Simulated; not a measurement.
# SiNi3: magnetism under pressure and tension

Methods of the runs shown: PAW.

The COD entry's cell or inner coordinates are ideal or old and differ from later refinements, so a difference from it is no clean test against experiment.

Program: an electronic-structure code. Level of theory: DFT, PBE, PAW with the program's default frozen-core files, scalar-relativistic. These are calculated values, not measurements.

### 1 The system as given

It takes space group Pm-3m (No. 221, cubic). The conventional cell has a = 3.542 Å, b = 3.542 Å, c = 3.542 Å, α = 90.00°, β = 90.00°, γ = 90.00°. Around Si (site symmetry m-3m) lie 12 Ni at 2.50 Å. Ni (site symmetry 4/mmm) is surrounded by 4 Si at 2.50 Å and 8 Ni at 2.50 Å.

As a file:

```
CELL_PARAMETERS angstrom
3.54200 0.00000 0.00000
0.00000 3.54200 0.00000
0.00000 0.00000 3.54200
ATOMIC_POSITIONS crystal
Si 0.00000 0.00000 0.00000
Ni 0.00000 0.50000 0.50000
Ni 0.50000 0.00000 0.50000
Ni 0.50000 0.50000 0.00000
```

Atoms are numbered in the order of the input: Si1, Ni2, Ni3, Ni4.

### 2 Free moments from the typed start, PAW

input.yaml reads:

```yaml
crystal:
  lattice:
    - [3.542, 0.0, 0.0]
    - [0.0, 3.542, 0.0]
    - [0.0, 0.0, 3.542]
  atoms:
    - { symbol: Si, position: [0.0, 0.0, 0.0] }
    - { symbol: Ni, position: [0.0, 0.5, 0.5], spin: 1.5 }
    - { symbol: Ni, position: [0.5, 0.0, 0.5], spin: 1.5 }
    - { symbol: Ni, position: [0.5, 0.5, 0.0], spin: 1.5 }
magnetization:
  spin_polarized: true
kpoints:
  mp_grid: { grid: [7, 7, 7] }
scf:
  occupations: { method: fermi_dirac, width: 0.05 }
hamiltonian:
  xc: pbe
  pseudopotentials: { kind: paw }
output:
  forces: true
  stress: true
  eigenvalues: true
  populations: true
  write_density: true
  write_potential: true
  elf: true
  volumetric_format: npy
```

Run with:

```sh
$ dft run input.yaml --threads 2 --pin off --max-ram 6144MiB --backend cpu --events-out ev --progress --plain --runs-dir out
```

Output, shortened:

```text
[...]
Pseudopotentials: kind: paw
Pseudopotential: Si, paw, valence charge 4, recommended cutoff 420 eV (normal)
Pseudopotential: Ni, paw, valence charge 18, recommended cutoff 420 eV (normal)
Functional definition: PBE
[...]
Crystal: 4 atoms, lattice volume = 44.437 Å³
Basis set: ecut = 420 eV, 895 PW (Γ), exchange–correlation on 48×48×48 points (8 copies of the dense FFT grid, shifted against one another)
Bands: 38, of which v1, the nominal top of the filled ones, is band 29 counted from 1 (28 counted from 0)
Symmetry: 48 space group operations
Space group: Pm-3m (ITA 221), of the structure as read, at distance tolerance 3.5e-5 Å
Magnetic group: BNS 221.92 (UNI 1594), of the structure as read, at distance tolerance 3.5e-5 Å
k-points: 20 of 343
[...]
Starting moments: Σ|m| = 4.5 μB on 3 of 4 sites
[...]
WARN: the starting moments were not kept: the SCF closed with an absolute magnetisation of 7.0e-6 μB, where they sum to 4.5 μB in size (3 sites). That is at most 0.1 of that sum. Measured as dr2_m measures the in/out step, that magnetisation stands 3.1e-11 eV from none, at or under the [...]
Free energy (F): -18156.786765 eV
[...]
E sigma→0 (E₀):  -18156.779486 eV
Entropy (-TS):   -0.014557 eV (-3.639 meV/atom)
Fermi energy:    16.868888 eV
[...]
--- Forces (eV/Å), atoms counted from 1 ---
  atom   1  Si    -0.00000000    -0.00000000    -0.00000000
  atom   2  Ni     0.00000000     0.00000000    -0.00000000
  atom   3  Ni     0.00000000    -0.00000000    -0.00000000
  atom   4  Ni     0.00000000    -0.00000000     0.00000000
[...]
--- Stress (GPa, compression-positive) ---
       -6.045732       0.000000       0.000000
        0.000000      -6.045732       0.000000
        0.000000       0.000000      -6.045732
  P = ⅓ Tr σ = -6.0457 GPa (-60.457 kbar)
--- Band table (eV; the first three rows and the last of 40) ---
[...]
--- Löwdin populations: 4 sites ---
  site symbol       q [e]    m [muB]
     0     Si      4.4156    -0.0000
     1     Ni     17.6318     0.0000
     2     Ni     17.6318     0.0000
     3     Ni     17.6318     0.0000
  spilling = 0.011879 (of n_electrons = 58.000000)
```

It took 2.1 s on 2 threads of Intel Xeon 6975P-C (Granite Rapids), shared host; peak memory 0.44 GiB.

Read from it: total moment 0.00 μB; site moments Si1 0.00, Ni2 0.00, Ni3 0.00, Ni4 0.00 μB; pressure -6.05 GPa; no gap.

Density in a lattice plane of the grid's cell (edges 3.54 and 3.54 Å, at 0.000 of the third edge), which holds Si and Ni.

Values in e/Å³, 12 rows by 12 columns:
```
 0.13  0.22  0.35  0.35  0.27  0.22  0.20  0.22  0.27  0.35  0.35  0.22
 0.31  0.35  0.39  0.35  0.29  0.26  0.25  0.26  0.29  0.35  0.39  0.35
 0.35  0.35  0.35  0.35  0.41  0.60  0.77  0.60  0.41  0.35  0.35  0.35
 0.27  0.27  0.29  0.41  0.86  2.65  4.30  2.65  0.86  0.41  0.29  0.27
 0.21  0.22  0.26  0.60  2.65 14.77 29.12 14.77  2.65  0.60  0.26  0.22
 0.20  0.20  0.25  0.77  4.30 29.12 60.62 29.12  4.30  0.77  0.25  0.20
 0.21  0.22  0.26  0.60  2.65 14.77 29.12 14.77  2.65  0.60  0.26  0.22
 0.27  0.27  0.29  0.41  0.86  2.65  4.30  2.65  0.86  0.41  0.29  0.27
 0.35  0.35  0.35  0.35  0.41  0.60  0.77  0.60  0.41  0.35  0.35  0.35
 0.31  0.35  0.39  0.35  0.29  0.26  0.25  0.26  0.29  0.35  0.39  0.35
 0.13  0.22  0.35  0.35  0.27  0.22  0.20  0.22  0.27  0.35  0.35  0.22
 0.05  0.13  0.31  0.35  0.27  0.21  0.20  0.21  0.27  0.35  0.31  0.13
```
Columns run along the first of these edges and rows up along the second, over one cell in 12 and 12 even steps from the bottom left corner. Atoms in the plane (fractional): Si at (0.00, 0.00), Ni at (0.50, 0.50).

ELF in the same plane.

Ten even steps from ' ' (0.17) to '@' (0.73):
```
==::..::==**##**++--....  ....--++**##**==::..::
....::--**####**==--....  ....--==**####**--::..
::--==**######++==::..      ..::==++######**==--
++++**##%%##**==::..          ..::==**##%%##**++
****######++==::..              ..::==++######**
******++++--::..    ..........    ..::--++++****
======----..      ..::::--::::..      ..----====
::::::::..      ..::==++++++==::..      ..::::::
......        ..::--++##%%##++--::..        ....
              ..::==**%%@@%%**==::..            
......        ..::--++##%%##++--::..        ....
::::::::..      ..::==++++++==::..      ..::::::
======----..      ..::::--::::..      ..----====
******++++--::..    ..........    ..::--++++****
****######++==::..              ..::==++######**
++++**##%%##**==::..          ..::==**##%%##**++
::--==**######++==::..      ..::==++######**==--
....::--**####**==--....  ....--==**####**--::..
==::..::==**##**++--....  ....--++**##**==::..::
##==::..--++****++--....  ....--++****++--..::==
```
Columns run along the first of these edges and rows up along the second, over one cell in 24 and 20 even steps from the bottom left corner. Atoms in the plane (fractional): Si at (0.00, 0.00), Ni at (0.50, 0.50).

Both are smooth fields of the valence electrons: close to the nuclei they are not physical.

Outside the cores ELF peaks at 0.66 on the Si–Ni line, 0.9 Å from Si.

### 3 No spin polarisation, PAW

input.yaml reads:

```yaml
crystal:
  lattice:
    - [3.542, 0.0, 0.0]
    - [0.0, 3.542, 0.0]
    - [0.0, 0.0, 3.542]
  atoms:
    - { symbol: Si, position: [0.0, 0.0, 0.0] }
    - { symbol: Ni, position: [0.0, 0.5, 0.5] }
    - { symbol: Ni, position: [0.5, 0.0, 0.5] }
    - { symbol: Ni, position: [0.5, 0.5, 0.0] }
kpoints:
  mp_grid: { grid: [7, 7, 7] }
scf:
  occupations: { method: fermi_dirac, width: 0.05 }
hamiltonian:
  xc: pbe
  pseudopotentials: { kind: paw }
output:
  forces: true
  stress: true
  eigenvalues: true
```

Run with:

```sh
$ dft run input.yaml --threads 2 --pin off --max-ram 6144MiB --backend cpu --events-out ev --progress --plain --runs-dir out
```

Output, shortened:

```text
[...]
[... 4 set-up lines as earlier in the session ...]
[...]
Crystal: 4 atoms, lattice volume = 44.437 Å³
Basis set: ecut = 420 eV, 895 PW (Γ), exchange–correlation on 48×48×48 points (8 copies of the dense FFT grid, shifted against one another)
[...]
  atom   1  Si    -0.00000000     0.00000000     0.00000000
  atom   2  Ni     0.00000000    -0.00000000     0.00000000
  atom   3  Ni     0.00000000    -0.00000000     0.00000000
  atom   4  Ni     0.00000000     0.00000000    -0.00000000
[...]
--- Stress (GPa, compression-positive) ---
       -6.046846       0.000000       0.000000
        0.000000      -6.046846       0.000000
        0.000000       0.000000      -6.046846
  P = ⅓ Tr σ = -6.0468 GPa (-60.468 kbar)
--- Band table (eV; the first three rows and the last of 20) ---
[...]
```

It took 0.52 s on 2 threads of Intel Xeon 6975P-C (Granite Rapids), shared host; peak memory 0.35 GiB.

Read from it: pressure -6.05 GPa; no gap.

### 4 Volume scaled by 0.7, PAW

input.yaml reads:

```yaml
crystal:
  lattice:
    - [3.1449559742, 0.0, 0.0]
    - [0.0, 3.1449559742, 0.0]
    - [0.0, 0.0, 3.1449559742]
  atoms:
    - { symbol: Si, position: [0.0, 0.0, 0.0] }
    - { symbol: Ni, position: [0.0, 0.5, 0.5], spin: 1.5 }
    - { symbol: Ni, position: [0.5, 0.0, 0.5], spin: 1.5 }
    - { symbol: Ni, position: [0.5, 0.5, 0.0], spin: 1.5 }
magnetization:
  spin_polarized: true
kpoints:
  mp_grid: { grid: [7, 7, 7] }
scf:
  occupations: { method: fermi_dirac, width: 0.05 }
hamiltonian:
  xc: pbe
  pseudopotentials: { kind: paw }
output:
  forces: true
  stress: true
  eigenvalues: true
  populations: true
```

Run with:

```sh
$ dft run input.yaml --threads 2 --pin off --max-ram 6144MiB --backend cpu --events-out ev --progress --plain --runs-dir out
```

Output, shortened:

```text
[...]
[... 4 set-up lines as earlier in the session ...]
[...]
Crystal: 4 atoms, lattice volume = 31.106 Å³
Basis set: ecut = 420 eV, 619 PW (Γ), exchange–correlation on 48×48×48 points (8 copies of the dense FFT grid, shifted against one another)
Bands: 38, of which v1, the nominal top of the filled ones, is band 29 counted from 1 (28 counted from 0)
[... 1 set-up line as earlier in the session ...]
[...]
WARN: the starting moments were not kept: the SCF closed with an absolute magnetisation of 4.2e-7 μB, where they sum to 4.5 μB in size (3 sites). That is at most 0.1 of that sum. Measured as dr2_m measures the in/out step, that magnetisation stands 6.7e-14 eV from none, at or under the [...]
  atom   3  Ni     0.00000000    -0.00000000    -0.00000000
  atom   4  Ni     0.00000000    -0.00000000     0.00000000
[...]
--- Stress (GPa, compression-positive) ---
      149.189211       0.000000       0.000000
       -0.000000     149.189211       0.000000
        0.000000       0.000000     149.189211
  P = ⅓ Tr σ = 149.1892 GPa (1491.892 kbar)
--- Band table (eV; the first three rows and the last of 40) ---
[...]
--- Löwdin populations: 4 sites ---
  site symbol       q [e]    m [muB]
     0     Si      4.2536     0.0000
     1     Ni     17.6741    -0.0000
     2     Ni     17.6741    -0.0000
     3     Ni     17.6741    -0.0000
  spilling = 0.012486 (of n_electrons = 58.000000)
```

Run time: 1.8 s. Hardware: 2 threads of Intel Xeon 6975P-C (Granite Rapids), shared host; peak memory 0.43 GiB.

Read from it: total moment 0.00 μB; site moments Si1 0.00, Ni2 0.00, Ni3 0.00, Ni4 0.00 μB; pressure 149.19 GPa; no gap.

### 5 Volume scaled by 0.7, no spin polarisation, PAW

input.yaml reads:

```yaml
crystal:
  lattice:
    - [3.1449559742, 0.0, 0.0]
    - [0.0, 3.1449559742, 0.0]
    - [0.0, 0.0, 3.1449559742]
  atoms:
    - { symbol: Si, position: [0.0, 0.0, 0.0] }
    - { symbol: Ni, position: [0.0, 0.5, 0.5] }
    - { symbol: Ni, position: [0.5, 0.0, 0.5] }
    - { symbol: Ni, position: [0.5, 0.5, 0.0] }
kpoints:
  mp_grid: { grid: [7, 7, 7] }
scf:
  occupations: { method: fermi_dirac, width: 0.05 }
hamiltonian:
  xc: pbe
  pseudopotentials: { kind: paw }
output:
  forces: true
  stress: true
  eigenvalues: true
```

Run with:

```sh
$ dft run input.yaml --threads 2 --pin off --max-ram 6144MiB --backend cpu --events-out ev --progress --plain --runs-dir out
```

Output, shortened:

```text
[...]
[... 4 set-up lines as earlier in the session ...]
[...]
Crystal: 4 atoms, lattice volume = 31.106 Å³
Basis set: ecut = 420 eV, 619 PW (Γ), exchange–correlation on 48×48×48 points (8 copies of the dense FFT grid, shifted against one another)
[...]
  atom   1  Si    -0.00000000    -0.00000000     0.00000000
  atom   2  Ni     0.00000000     0.00000000    -0.00000000
  atom   3  Ni     0.00000000    -0.00000000     0.00000000
  atom   4  Ni     0.00000000    -0.00000000    -0.00000000
[...]
--- Stress (GPa, compression-positive) ---
      149.188584       0.000000       0.000000
        0.000000     149.188584       0.000000
       -0.000000       0.000000     149.188584
  P = ⅓ Tr σ = 149.1886 GPa (1491.886 kbar)
--- Band table (eV; the first three rows and the last of 20) ---
[...]
```

Wall time 0.49 s (2 threads of Intel Xeon 6975P-C (Granite Rapids), shared host); peak memory 0.36 GiB.

In short: pressure 149.19 GPa; no gap.

### 6 Volume scaled by 0.76, PAW

input.yaml reads:

```yaml
crystal:
  lattice:
    - [3.2323602269, 0.0, 0.0]
    - [0.0, 3.2323602269, 0.0]
    - [0.0, 0.0, 3.2323602269]
  atoms:
    - { symbol: Si, position: [0.0, 0.0, 0.0] }
    - { symbol: Ni, position: [0.0, 0.5, 0.5], spin: 1.5 }
    - { symbol: Ni, position: [0.5, 0.0, 0.5], spin: 1.5 }
    - { symbol: Ni, position: [0.5, 0.5, 0.0], spin: 1.5 }
magnetization:
  spin_polarized: true
kpoints:
  mp_grid: { grid: [7, 7, 7] }
scf:
  occupations: { method: fermi_dirac, width: 0.05 }
hamiltonian:
  xc: pbe
  pseudopotentials: { kind: paw }
output:
  forces: true
  stress: true
  eigenvalues: true
  populations: true
```

Run with:

```sh
$ dft run input.yaml --threads 2 --pin off --max-ram 6144MiB --backend cpu --events-out ev --progress --plain --runs-dir out
```

Output, shortened:

```text
[...]
[... 4 set-up lines as earlier in the session ...]
[...]
Crystal: 4 atoms, lattice volume = 33.772 Å³
Basis set: ecut = 420 eV, 691 PW (Γ), exchange–correlation on 48×48×48 points (8 copies of the dense FFT grid, shifted against one another)
Bands: 38, of which v1, the nominal top of the filled ones, is band 29 counted from 1 (28 counted from 0)
[... 1 set-up line as earlier in the session ...]
[...]
WARN: the starting moments were not kept: the SCF closed with an absolute magnetisation of 2.0e-7 μB, where they sum to 4.5 μB in size (3 sites). That is at most 0.1 of that sum. Measured as dr2_m measures the in/out step, that magnetisation stands 1.4e-14 eV from none, at or under the [...]
  atom   3  Ni     0.00000000    -0.00000000    -0.00000000
  atom   4  Ni     0.00000000     0.00000000    -0.00000000
[...]
--- Stress (GPa, compression-positive) ---
       92.332108       0.000000       0.000000
       -0.000000      92.332108       0.000000
        0.000000       0.000000      92.332108
  P = ⅓ Tr σ = 92.3321 GPa (923.321 kbar)
--- Band table (eV; the first three rows and the last of 40) ---
[...]
--- Löwdin populations: 4 sites ---
  site symbol       q [e]    m [muB]
     0     Si      4.2964     0.0000
     1     Ni     17.6619     0.0000
     2     Ni     17.6619     0.0000
     3     Ni     17.6619     0.0000
  spilling = 0.012378 (of n_electrons = 58.000000)
```

Wall time 1.8 s (2 threads of Intel Xeon 6975P-C (Granite Rapids), shared host); peak memory 0.45 GiB.

In short: total moment 0.00 μB; site moments Si1 0.00, Ni2 0.00, Ni3 0.00, Ni4 0.00 μB; pressure 92.33 GPa; no gap.

### 7 Volume scaled by 0.76, no spin polarisation, PAW

input.yaml reads:

```yaml
crystal:
  lattice:
    - [3.2323602269, 0.0, 0.0]
    - [0.0, 3.2323602269, 0.0]
    - [0.0, 0.0, 3.2323602269]
  atoms:
    - { symbol: Si, position: [0.0, 0.0, 0.0] }
    - { symbol: Ni, position: [0.0, 0.5, 0.5] }
    - { symbol: Ni, position: [0.5, 0.0, 0.5] }
    - { symbol: Ni, position: [0.5, 0.5, 0.0] }
kpoints:
  mp_grid: { grid: [7, 7, 7] }
scf:
  occupations: { method: fermi_dirac, width: 0.05 }
hamiltonian:
  xc: pbe
  pseudopotentials: { kind: paw }
output:
  forces: true
  stress: true
  eigenvalues: true
```

Run with:

```sh
$ dft run input.yaml --threads 2 --pin off --max-ram 6144MiB --backend cpu --events-out ev --progress --plain --runs-dir out
```

Output, shortened:

```text
[...]
[... 4 set-up lines as earlier in the session ...]
[...]
Crystal: 4 atoms, lattice volume = 33.772 Å³
Basis set: ecut = 420 eV, 691 PW (Γ), exchange–correlation on 48×48×48 points (8 copies of the dense FFT grid, shifted against one another)
[...]
  atom   1  Si     0.00000000     0.00000000     0.00000000
  atom   2  Ni     0.00000000     0.00000000    -0.00000000
  atom   3  Ni     0.00000000    -0.00000000     0.00000000
  atom   4  Ni     0.00000000     0.00000000    -0.00000000
[...]
--- Stress (GPa, compression-positive) ---
       92.331065       0.000000       0.000000
        0.000000      92.331065       0.000000
        0.000000       0.000000      92.331065
  P = ⅓ Tr σ = 92.3311 GPa (923.311 kbar)
--- Band table (eV; the first three rows and the last of 20) ---
[...]
```

It took 0.49 s on 2 threads of Intel Xeon 6975P-C (Granite Rapids), shared host; peak memory 0.37 GiB.

Read from it: pressure 92.33 GPa; no gap.

### 8 Volume scaled by 0.76, start moments a quarter as large, PAW

Changes to input.yaml since step 7:

```diff
@@ -7,5 +7,7 @@
     - { symbol: Si, position: [0.0, 0.0, 0.0] }
-    - { symbol: Ni, position: [0.0, 0.5, 0.5] }
-    - { symbol: Ni, position: [0.5, 0.0, 0.5] }
-    - { symbol: Ni, position: [0.5, 0.5, 0.0] }
+    - { symbol: Ni, position: [0.0, 0.5, 0.5], spin: 0.375 }
+    - { symbol: Ni, position: [0.5, 0.0, 0.5], spin: 0.375 }
+    - { symbol: Ni, position: [0.5, 0.5, 0.0], spin: 0.375 }
+magnetization:
+  spin_polarized: true
 kpoints:
```

Run with:

```sh
$ dft run input.yaml --threads 2 --pin off --max-ram 6144MiB --backend cpu --events-out ev --progress --plain --runs-dir out
```

Output, shortened:

```text
[...]
[... 4 set-up lines as earlier in the session ...]
[...]
Crystal: 4 atoms, lattice volume = 33.772 Å³
Basis set: ecut = 420 eV, 691 PW (Γ), exchange–correlation on 48×48×48 points (8 copies of the dense FFT grid, shifted against one another)
Bands: 36, of which v1, the nominal top of the filled ones, is band 29 counted from 1 (28 counted from 0)
[... 1 set-up line as earlier in the session ...]
[...]
WARN: the starting moments were not kept: the SCF closed with an absolute magnetisation of 3.0e-6 μB, where they sum to 1.125 μB in size (3 sites). That is at most 0.1 of that sum. Measured as dr2_m measures the in/out step, that magnetisation stands 5.0e-12 eV from none, at or under the [...]
E sigma→0 (E₀):  -18154.671129 eV
Entropy (-TS):   -0.008066 eV (-2.016 meV/atom)
Fermi energy:    23.509932 eV
[...]
--- Forces (eV/Å), atoms counted from 1 ---
  atom   1  Si    -0.00000000     0.00000000    -0.00000000
  atom   2  Ni     0.00000000    -0.00000000     0.00000000
  atom   3  Ni     0.00000000    -0.00000000     0.00000000
  atom   4  Ni     0.00000000     0.00000000     0.00000000
[...]
--- Stress (GPa, compression-positive) ---
       92.333003      -0.000000       0.000000
        0.000000      92.333003       0.000000
        0.000000       0.000000      92.333003
  P = ⅓ Tr σ = 92.3330 GPa (923.330 kbar)
--- Band table (eV; the first three rows and the last of 40) ---
[...]
```

Wall time 1.5 s (2 threads of Intel Xeon 6975P-C (Granite Rapids), shared host); peak memory 0.41 GiB.

Result: total moment 0.00 μB; site moments Si1 0.00, Ni2 0.00, Ni3 0.00, Ni4 0.00 μB; pressure 92.33 GPa; no gap.

### 9 Volume scaled by 0.82, PAW

input.yaml reads:

```yaml
crystal:
  lattice:
    - [3.3152771549, 0.0, 0.0]
    - [0.0, 3.3152771549, 0.0]
    - [0.0, 0.0, 3.3152771549]
  atoms:
    - { symbol: Si, position: [0.0, 0.0, 0.0] }
    - { symbol: Ni, position: [0.0, 0.5, 0.5], spin: 1.5 }
    - { symbol: Ni, position: [0.5, 0.0, 0.5], spin: 1.5 }
    - { symbol: Ni, position: [0.5, 0.5, 0.0], spin: 1.5 }
magnetization:
  spin_polarized: true
kpoints:
  mp_grid: { grid: [7, 7, 7] }
scf:
  occupations: { method: fermi_dirac, width: 0.05 }
hamiltonian:
  xc: pbe
  pseudopotentials: { kind: paw }
output:
  forces: true
  stress: true
  eigenvalues: true
  populations: true
```

Run with:

```sh
$ dft run input.yaml --threads 2 --pin off --max-ram 6144MiB --backend cpu --events-out ev --progress --plain --runs-dir out
```

Output, shortened:

```text
[...]
[... 4 set-up lines as earlier in the session ...]
[...]
Crystal: 4 atoms, lattice volume = 36.438 Å³
Basis set: ecut = 420 eV, 739 PW (Γ), exchange–correlation on 48×48×48 points (8 copies of the dense FFT grid, shifted against one another)
Bands: 38, of which v1, the nominal top of the filled ones, is band 29 counted from 1 (28 counted from 0)
[... 1 set-up line as earlier in the session ...]
[...]
WARN: the starting moments were not kept: the SCF closed with an absolute magnetisation of 6.6e-6 μB, where they sum to 4.5 μB in size (3 sites). That is at most 0.1 of that sum. Measured as dr2_m measures the in/out step, that magnetisation stands 2.5e-11 eV from none, at or under the [...]
  atom   3  Ni     0.00000000    -0.00000000     0.00000000
  atom   4  Ni     0.00000000     0.00000000     0.00000000
[...]
--- Stress (GPa, compression-positive) ---
       53.300627       0.000000       0.000000
       -0.000000      53.300627       0.000000
        0.000000       0.000000      53.300627
  P = ⅓ Tr σ = 53.3006 GPa (533.006 kbar)
--- Band table (eV; the first three rows and the last of 40) ---
[...]
--- Löwdin populations: 4 sites ---
  site symbol       q [e]    m [muB]
     0     Si      4.3332    -0.0000
     1     Ni     17.6518     0.0000
     2     Ni     17.6518     0.0000
     3     Ni     17.6518     0.0000
  spilling = 0.012267 (of n_electrons = 58.000000)
```

Wall time 1.8 s (2 threads of Intel Xeon 6975P-C (Granite Rapids), shared host); peak memory 0.45 GiB.

Result: total moment 0.00 μB; site moments Si1 0.00, Ni2 0.00, Ni3 0.00, Ni4 0.00 μB; pressure 53.30 GPa; no gap.

(Continued in part 2 of 3.)
